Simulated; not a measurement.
**Li (Im-3m): single point in Python**

What energy and properties does Li (Im-3m) have at the given structure? A script is to give a single point; the system is Li (Im-3m).

Computed with the Python package of the program. Level of theory: DFT PBEsol, plane waves, PAW.

## (1) The structure

The structure is cubic, space group Im-3m (No. 229). Conventional cell: a = 3.509 Å, b = 3.509 Å, c = 3.509 Å, α = 90.00°, β = 90.00°, γ = 90.00°. Around Li (site symmetry m-3m) lie 8 Li at 3.04 Å.

No structure file is read: the coordinates are typed or built in the script.

## (2) Script

The input, run_scf.py:

```python
from dataclasses import dataclass

import dft as az
from pymatgen.analysis.ewald import EwaldSummation
from pymatgen.core import Structure


@dataclass(frozen=True)
class RunConfig:
    cutoff_ev: int = 450
    functional: str = "pbesol"
    k_length: int = 32
    filling: str = "Fermi-Dirac"
    smearing_width: float = 0.15


cfg = RunConfig()


def main() -> None:
    structure = (
        az.Lattice.bcc(3.5093)
        .space_group(229)
        .atom("Li", (0.0, 0.0, 0.0))
        .primitive()
    )

    setup = (
        structure.calculation()
        .basis(cfg.cutoff_ev)
        .functional(cfg.functional)
        .kpoints(length=cfg.k_length)
        .occupations(cfg.filling, width=cfg.smearing_width)
        .forces()
    )
    history = []
    out = setup.session().plan().execute(on_event=lambda event: history.append(event["data"]["dr2_ev"]) if event["event"] == "scf_iter" else None)
    report = out.report
    print("density residual by iteration (eV):", " ".join(f"{value:.1e}" for value in history[:40]))

    energy = report["free_energy_ev"]
    print("F of the Li cell: {:.6f} eV = {:.6f} Ry = {:.6f} Ha".format(energy, energy / 13.605693, energy / 27.211386))
    print("Fermi level {:.4f} eV, {} k-points, {} symmetry operations".format(report["fermi_energy_ev"], report["n_kpoints"], report["n_symmetry_ops"]))

    print(setup.to_python())

    print("forces (eV/A)")
    for site, force in zip(out.lattice.sites, report["forces_ev_ang"]):
        print(f"  {site.symbol:2s} {force[0]:9.4f} {force[1]:9.4f} {force[2]:9.4f}")

    final = Structure(out.lattice.cell_ang, [s.symbol for s in out.lattice.sites], [s.position_frac for s in out.lattice.sites])
    ions = final.copy()
    ions.add_oxidation_state_by_site([report["n_electrons"] / len(ions)] * len(ions))
    print(f"Ewald sum by pymatgen {EwaldSummation(ions).total_energy:.4f} eV, by the run {report['components']['e_ewald']:.4f} eV")


if __name__ == "__main__":
    main()
```

## (3) Launch

Command:

```bash
> python run_scf.py
```

Output:

```text
density residual by iteration (eV): 1.3e-04 1.8e-05 5.2e-08 4.0e-10 4.0e-14 9.5e-17
F of the Li cell: -203.012496 eV = -14.921143 Ry = -7.460572 Ha
Fermi level 0.8352 eV, 84 k-points, 48 symmetry operations
(
    az.Lattice.bcc(3.5093)
    .space_group(229)
    .atom("Li", (0.0, 0.0, 0.0))
    .primitive()
    .calculation()
    .basis(cutoff=450.0)
    .kpoints(13, 13, 13)
    .functional("pbesol")
    .occupations(method="fermi_dirac", width=0.15)
    .forces()
)

forces (eV/A)
  Li    0.0000    0.0000    0.0000
Ewald sum by pymatgen -67.1976 eV, by the run -67.1976 eV
```

Run time: 1.1 s. Hardware: 1 thread of Arm Neoverse V2, shared host; peak memory 0.35 GiB.

## (4) Size and end state of the run

From the engine's report, whether the script printed it or not:

| item | value |
| --- | --- |
| SCF cycles in all | 6 |
| k-points solved | 84 |
| plane waves | 459 |
| bands | 6 |
| valence electrons | 3 |
| free energy (eV) | -203.01250 |
| Fermi level (eV) | 0.835 |

## (5) Again, from the shell

Run from a file, the same calculation prints its log.

The input, input.yaml:

```yaml
crystal:
  lattice: { bravais: bcc, a: 3.5093 }
  space_group: 229
  atoms:
    - { symbol: Li, position: [0.0, 0.0, 0.0] }
  reduce_to_primitive: true
basis:
  ecutwfc: 450.0
kpoints:
  mp_grid: { grid: [13, 13, 13] }
hamiltonian:
  xc: pbesol
scf:
  occupations: { method: fermi_dirac, width: 0.15 }
output:
  forces: true
```

Command:

```bash
> dft run input.yaml --threads 1 --pin off --max-ram 3072MiB --backend cpu --events-out ev --progress --plain --runs-dir out
```

Output, cut to the lines that bear on the results:

```text
Warning: RAYON_NUM_THREADS=1 ignored (pool sized by the plan → 1); use --threads N
crystal.space_group: 229 is read as Im-3m: the typed cell holds Li2 (Li 2a). Least distances (Å): Li–Li 3.039
[...]
Pseudopotentials: kind: paw
Pseudopotential: Li, paw, valence charge 3, recommended cutoff 420 eV (normal), Li.paw
Functional definition: PBEsol
[...]
Crystal: 1 atoms, lattice volume = 21.609 Å³
Basis set: ecut = 450 eV, 459 PW (Γ), exchange–correlation on 48×48×48 points (8 copies of the dense FFT grid, shifted against one another)
Bands: 6, of which v1, the nominal top of the filled ones, is band 2 counted from 1 (1 counted from 0)
Symmetry: 48 space group operations
Space group: Im-3m (ITA 229), of the structure as read, at distance tolerance 2.8e-5 Å
k-points: 84 of 2197
[...]
SCF iter   1: F=—  HF=-203.013088 eV  |F-HF|=—  |Δ(HF+E_count)|=         —  Δρ=1.42e-3  dr2=1.28e-4  ethr=1.77e-3  ⟨swp⟩=4.1  Hψ=3890  notcnv=0
[...]
SCF iter   6: F=-203.012496 eV  HF=-203.012496 eV  |F-HF|=2.84e-14  |Δ(HF+E_count)|=  2.84e-14  Δρ=8.49e-10  dr2=9.54e-17  ethr=1.00e-12  ⟨swp⟩=1.0  Hψ=1256  notcnv=0
[...]
SCF converged after 6 iterations
Free energy (F): -203.012496 eV
[...]
E sigma→0 (E₀):  -202.994691 eV
Entropy (-TS):   -0.035611 eV (-35.611 meV/atom)
Fermi energy:    0.835207 eV
[...]
--- Forces (eV/Å), atoms counted from 1 ---
  atom   1  Li     0.00000000     0.00000000     0.00000000
[...]
```

Run time: 0.59 s. Hardware: 1 thread of Arm Neoverse V2, shared host; peak memory 0.24 GiB.

Script and command line differ by 0.000 meV in the energy.

## (6) What came out

| quantity | value |
| --- | --- |
| free energy | -203.0125 eV |
| gap on the mesh | none |
| largest force | 0.000 eV/Å |

The mesh shows no gap. All forces vanish by symmetry. The zero of the levels is a convention of the potentials, so an absolute Fermi energy is no work function. The smearing is wide enough that free energy and stress hold a thermal part of the electrons.
